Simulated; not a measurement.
# ZnPt: energies, forces and stress near the listed structure, part 2 of 2

How do energy, forces, pressure and gap of ZnPt change under random distortions, further strains and shifts, distortions that keep the symmetry? Each case is one self-consistent run.

DFT PBE, scalar-relativistic, plane waves, PAW.

## 6. A change within the space group

What differs from the listed cell: strain xx, yy, zz, yz, xz, xy = -5.4, -5.4, +3.6, +0.0, +0.0, +0.0 %.

input.yaml reads:

```yaml
crystal:
  lattice:
    - [2.70900032, 0.0, 0.0]
    - [0.0, 2.70900032, 0.0]
    - [0.0, 0.0, 3.6359388]
  atoms:
    - { symbol: Zn, position: [0.5, 0.5, 0.5] }
    - { symbol: Pt, position: [0.0, 0.0, 0.0] }
basis:
  ecutwfc: 420
kpoints:
  mp_grid: { grid: [14, 14, 12] }
hamiltonian:
  xc: pbe
scf:
  occupations: { method: gaussian, width: 0.1 }
output:
  forces: true
  stress: true
  eigenvalues: true
```

Standard output (excerpt; [...] marks lines left out):

```text
Warning: RAYON_NUM_THREADS=1 ignored (pool sized by the plan → 1); use --threads N
[...]
Pseudopotentials: kind: paw
Pseudopotential: Zn, paw, valence charge 12, recommended cutoff 420 eV (normal), Zn.paw
Pseudopotential: Pt, paw, valence charge 18, recommended cutoff 420 eV (normal), Pt.paw
Functional definition: PBE
[...]
Crystal: 2 atoms, lattice volume = 26.683 Å³
Basis set: ecut = 420 eV, 521 PW (Γ), exchange–correlation on 40×40×50 points (8 copies of the dense FFT grid, shifted against one another)
Bands: 19, of which v1, the nominal top of the filled ones, is band 15 counted from 1 (14 counted from 0)
Symmetry: 16 space group operations
Space group: P4/mmm (ITA 123), of the structure as read, at distance tolerance 3.0e-5 Å
k-points: 252 of 2352
[...]
SCF iter   1: F=—  HF=-15842.965612 eV  |F-HF|=—  |Δ(HF+E_count)|=         —  Δρ=5.61e-3  dr2=5.59e-3  ethr=1.77e-3  ⟨swp⟩=5.1  Hψ=20538  notcnv=0
[...]
SCF iter   6: F=-15842.965265 eV  HF=-15842.965265 eV  |F-HF|=9.87e-8  |Δ(HF+E_count)|=   1.85e-7  Δρ=2.51e-5  dr2=9.80e-8  ethr=3.33e-10  ⟨swp⟩=3.6  Hψ=20259  notcnv=0
[...]
SCF converged after 6 iterations
Free energy (F): -15842.965265 eV
[...]
E sigma→0 (E₀):  -15842.963858 eV
Entropy (-TS):   -0.002813 eV (-1.407 meV/atom)
Fermi energy:    19.753073 eV
[...]
--- Forces (eV/Å), atoms counted from 1 ---
  atom   1  Zn     0.00000000     0.00000000     0.00000000
  atom   2  Pt    -0.00000000     0.00000000     0.00000000
[...]
--- Stress (GPa, compression-positive) ---
       25.101147       0.000000       0.000000
        0.000000      25.101147       0.000000
        0.000000       0.000000      13.615734
  P = ⅓ Tr σ = 21.2727 GPa (212.727 kbar)
--- Band table (eV; the first three rows and the last of 252) ---
  k-point 0: bands = ["-78.6214", "-32.8972", "-32.7251", "-32.7251", "8.7048", "11.5899", "11.7224", "12.6826", "12.6826", "13.0030", "14.4532", "15.2713", "18.3237", "18.3237", "19.2078", "20.8514", "27.8797", "29.6069", "29.6069"]
[...]
```

Run time: 11 s. Hardware: 1 thread of an Arm CPU, shared host; peak memory 0.39 GiB.

## 7. A change within the space group

The change: strain xx, yy, zz, yz, xz, xy = +1.5, +1.5, +3.0, +0.0, +0.0, +0.0 %.

input.yaml, as its differences from that of step 6:

```diff
@@ -2,5 +2,5 @@
   lattice:
-    - [2.70900032, 0.0, 0.0]
-    - [0.0, 2.70900032, 0.0]
-    - [0.0, 0.0, 3.6359388]
+    - [2.90572848, 0.0, 0.0]
+    - [0.0, 2.90572848, 0.0]
+    - [0.0, 0.0, 3.6137907]
   atoms:
@@ -20 +20,2 @@
   eigenvalues: true
+  populations: true
```

Standard output (excerpt; [...] marks lines left out):

```text
Warning: RAYON_NUM_THREADS=1 ignored (pool sized by the plan → 1); use --threads N
[...]
Pseudopotentials: kind: paw
Pseudopotential: Zn, paw, valence charge 12, recommended cutoff 420 eV (normal), Zn.paw
Pseudopotential: Pt, paw, valence charge 18, recommended cutoff 420 eV (normal), Pt.paw
Functional definition: PBE
[...]
Crystal: 2 atoms, lattice volume = 30.512 Å³
Basis set: ecut = 420 eV, 593 PW (Γ), exchange–correlation on 40×40×50 points (8 copies of the dense FFT grid, shifted against one another)
Bands: 19, of which v1, the nominal top of the filled ones, is band 15 counted from 1 (14 counted from 0)
Symmetry: 16 space group operations
Space group: P4/mmm (ITA 123), of the structure as read, at distance tolerance 3.1e-5 Å
k-points: 252 of 2352
[...]
SCF iter   1: F=—  HF=-15843.136327 eV  |F-HF|=—  |Δ(HF+E_count)|=         —  Δρ=4.13e-3  dr2=4.30e-3  ethr=1.77e-3  ⟨swp⟩=5.0  Hψ=20517  notcnv=0
[...]
SCF converged after 6 iterations
Free energy (F): -15843.136670 eV
[...]
E sigma→0 (E₀):  -15843.135518 eV
Entropy (-TS):   -0.002304 eV (-1.152 meV/atom)
Fermi energy:    16.593103 eV
[...]
--- Forces (eV/Å), atoms counted from 1 ---
  atom   1  Zn     0.00000000     0.00000000     0.00000000
  atom   2  Pt    -0.00000000     0.00000000     0.00000000
[...]
--- Stress (GPa, compression-positive) ---
       -6.613248       0.000000       0.000000
        0.000000      -6.613248       0.000000
        0.000000       0.000000      -7.254844
  P = ⅓ Tr σ = -6.8271 GPa (-68.271 kbar)
--- Band table (eV; the first three rows and the last of 252) ---
  k-point 0: bands = ["-81.4547", "-35.6872", "-35.6198", "-35.6198", "6.7813", "9.1902", "9.2054", "9.8504", "9.8504", "10.0415", "12.3077", "12.8369", "15.1790", "15.1790", "15.7462", "18.8822", "24.6372", "24.9497", "24.9497"]
[...]
--- Löwdin populations: 2 sites ---
  site symbol       q [e]
     0     Zn     11.0820
     1     Pt     18.4434
  spilling = 0.015820 (of n_electrons = 30.000000)
```

Wall time 14 s (1 thread of an Arm CPU, shared host); peak memory 0.39 GiB.

By site:

```csv
atom,Löwdin electrons
Zn1,11.08
Pt2,18.44
```

The Löwdin counts miss 0.47 of the 30 electrons, which the atomic orbitals do not span, so they are no charges.

## 8. A distortion of lower symmetry

Against the listed cell: strain xx, yy, zz, yz, xz, xy = +3.9, +2.5, +2.3, +0.0, +0.0, -0.8 %; atoms moved by 0.10 Å root mean square, at most 0.10 Å.

input.yaml reads:

```yaml
crystal:
  lattice:
    - [2.976412, -0.02285472, 0.0]
    - [-0.02285472, 2.93625872, 0.0]
    - [0.0, 0.0, 3.5916777]
  atoms:
    - { symbol: Zn, position: [0.5, 0.5, 0.4715099715] }
    - { symbol: Pt, position: [0.0, 0.0, 0.0284900285] }
basis:
  ecutwfc: 420
kpoints:
  mp_grid: { grid: [12, 12, 10] }
hamiltonian:
  xc: pbe
scf:
  occupations: { method: gaussian, width: 0.1 }
output:
  forces: true
  stress: true
  eigenvalues: true
```

Standard output (excerpt; [...] marks lines left out):

```text
Warning: RAYON_NUM_THREADS=1 ignored (pool sized by the plan → 1); use --threads N
[...]
Pseudopotentials: kind: paw
Pseudopotential: Zn, paw, valence charge 12, recommended cutoff 420 eV (normal), Zn.paw
Pseudopotential: Pt, paw, valence charge 18, recommended cutoff 420 eV (normal), Pt.paw
Functional definition: PBE
[...]
Crystal: 2 atoms, lattice volume = 31.388 Å³
Basis set: ecut = 420 eV, 601 PW (Γ), exchange–correlation on 40×40×50 points (8 copies of the dense FFT grid, shifted against one another)
Bands: 19, of which v1, the nominal top of the filled ones, is band 15 counted from 1 (14 counted from 0)
Symmetry: 2 space group operations
Space group: P2 (ITA 3), of the structure as read, at distance tolerance 3.2e-5 Å
k-points: 444 of 1440 (time reversal used)
[...]
SCF iter   1: F=—  HF=-15842.997456 eV  |F-HF|=—  |Δ(HF+E_count)|=         —  Δρ=4.56e-3  dr2=4.78e-3  ethr=1.77e-3  ⟨swp⟩=5.0  Hψ=36343  notcnv=0
[...]
SCF iter   6: F=-15842.997698 eV  HF=-15842.997698 eV  |F-HF|=6.44e-9  |Δ(HF+E_count)|=   8.39e-8  Δρ=8.04e-6  dr2=1.75e-8  ethr=3.33e-10  ⟨swp⟩=5.3  Hψ=37219  notcnv=0
[...]
SCF converged after 6 iterations
Free energy (F): -15842.997698 eV
[...]
E sigma→0 (E₀):  -15842.996467 eV
Entropy (-TS):   -0.002463 eV (-1.231 meV/atom)
Fermi energy:    16.023179 eV
[...]
--- Forces (eV/Å), atoms counted from 1 ---
  atom   1  Zn     0.00000000     0.00000000     0.87145436
  atom   2  Pt     0.00000000     0.00000000    -0.87132706
[...]
--- Stress (GPa, compression-positive) ---
       -8.729634       0.636504       0.000000
        0.636504      -6.940155       0.000000
        0.000000       0.000000      -7.402520
  P = ⅓ Tr σ = -7.6908 GPa (-76.908 kbar)
--- Band table (eV; the first three rows and the last of 444) ---
  k-point 0: bands = ["-82.0097", "-36.2265", "-36.2052", "-36.1887", "6.3971", "8.6626", "8.6988", "9.2663", "9.3092", "9.4387", "11.8928", "12.3069", "14.4988", "14.5677", "15.0303", "18.8271", "23.7690", "23.9239", "24.2296"]
[...]
```

It took 34 s on 1 thread of an Arm CPU, shared host; peak memory 0.54 GiB.

Sizes of the forces (eV/Å): Zn1 0.87, Pt2 0.87.

## 9. A change within a subgroup

Against the listed cell: strain xx, yy, zz, yz, xz, xy = -1.3, -4.9, +2.4, +6.0, -1.9, -1.5 %.

input.yaml reads:

```yaml
crystal:
  lattice:
    - [2.82817136, -0.0435328, -0.05547568]
    - [-0.0435328, 2.72363536, 0.17184]
    - [-0.0679887, 0.2106, 3.5930466]
  atoms:
    - { symbol: Zn, position: [0.5, 0.5, 0.5] }
    - { symbol: Pt, position: [0.0, 0.0, 0.0] }
basis:
  ecutwfc: 420
kpoints:
  mp_grid: { grid: [14, 14, 10] }
hamiltonian:
  xc: pbe
scf:
  occupations: { method: gaussian, width: 0.1 }
output:
  forces: true
  stress: true
  eigenvalues: true
```

Standard output (excerpt; [...] marks lines left out):

```text
Warning: RAYON_NUM_THREADS=1 ignored (pool sized by the plan → 1); use --threads N
[...]
Pseudopotentials: kind: paw
Pseudopotential: Zn, paw, valence charge 12, recommended cutoff 420 eV (normal), Zn.paw
Pseudopotential: Pt, paw, valence charge 18, recommended cutoff 420 eV (normal), Pt.paw
Functional definition: PBE
[...]
Crystal: 2 atoms, lattice volume = 27.558 Å³
Basis set: ecut = 420 eV, 539 PW (Γ), exchange–correlation on 40×40×50 points (8 copies of the dense FFT grid, shifted against one another)
Bands: 19, of which v1, the nominal top of the filled ones, is band 15 counted from 1 (14 counted from 0)
Symmetry: 2 space group operations
Space group: P-1 (ITA 2), of the structure as read, at distance tolerance 3.0e-5 Å
k-points: 984 of 1960
[...]
SCF iter   1: F=—  HF=-15842.952784 eV  |F-HF|=—  |Δ(HF+E_count)|=         —  Δρ=4.50e-3  dr2=3.92e-3  ethr=1.77e-3  ⟨swp⟩=5.0  Hψ=80123  notcnv=0
[...]
SCF iter   6: F=-15842.953085 eV  HF=-15842.953085 eV  |F-HF|=1.99e-8  |Δ(HF+E_count)|=   1.43e-7  Δρ=9.59e-6  dr2=1.33e-8  ethr=3.33e-10  ⟨swp⟩=5.7  Hψ=83998  notcnv=0
[...]
SCF converged after 6 iterations
Free energy (F): -15842.953085 eV
[...]
E sigma→0 (E₀):  -15842.951768 eV
Entropy (-TS):   -0.002634 eV (-1.317 meV/atom)
Fermi energy:    18.971272 eV
[...]
--- Forces (eV/Å), atoms counted from 1 ---
  atom   1  Zn     0.00000000     0.00000000     0.00000000
  atom   2  Pt     0.00000000     0.00000000     0.00000000
[...]
--- Stress (GPa, compression-positive) ---
       12.052317      -0.138116       2.657636
       -0.138116      21.231427     -10.227991
        2.657635     -10.227991      12.622571
  P = ⅓ Tr σ = 15.3021 GPa (153.021 kbar)
--- Band table (eV; the first three rows and the last of 984) ---
  k-point 0: bands = ["-79.3516", "-33.6359", "-33.5198", "-33.4388", "8.2099", "10.9826", "11.0750", "11.7828", "11.9206", "12.2457", "14.0398", "14.7681", "17.3950", "17.5355", "18.2257", "20.7100", "27.4697", "27.5829", "29.0481"]
[...]
```

Run time: 39 s. Hardware: 1 thread of an Arm CPU, shared host; peak memory 0.67 GiB.

## 10. Summary of results

The summary covers parts 1 to 2.

```
step                                    case  energy (meV/atom)  pressure (GPa)  largest force (eV/Å)  gap on the mesh (eV)
   2              a change within a subgroup               +0.0             9.3                  0.00                  0.00
   3    a distortion that keeps the symmetry              +6.8*            -9.5                  0.00                  0.00
   4  random moves and strain, cell strained            +103.3*           -15.1                  0.30                  0.00
   5         a change within the space group             +20.5*            15.1                  0.00                  0.00
   6         a change within the space group             +76.6*            21.3                  0.00                  0.00
   7         a change within the space group              -9.2*            -6.8                  0.00                  0.00
   8          a distortion of lower symmetry             +60.3*            -7.7                  0.87                  0.00
   9              a change within a subgroup             +82.7*            15.3                  0.00                  0.00
```

Energies are counted from step 2, with the smearing taken to zero; a star marks another k mesh, which can shift energies by itself, so starred rows don't rank against the others. A gap of 0.00 means none on the mesh at this level.

Among the distorted cells of the listed formula and level the largest force, 0.87 eV/Å, comes in step 8, shared by 2 atoms. The pressure is 21.3 GPa in the smallest cell and -15.1 GPa in the largest; between them shape and moved atoms count too. The distorted cells of the listed formula and level show no gap on the mesh. Spin-orbit coupling is left out for Pt.
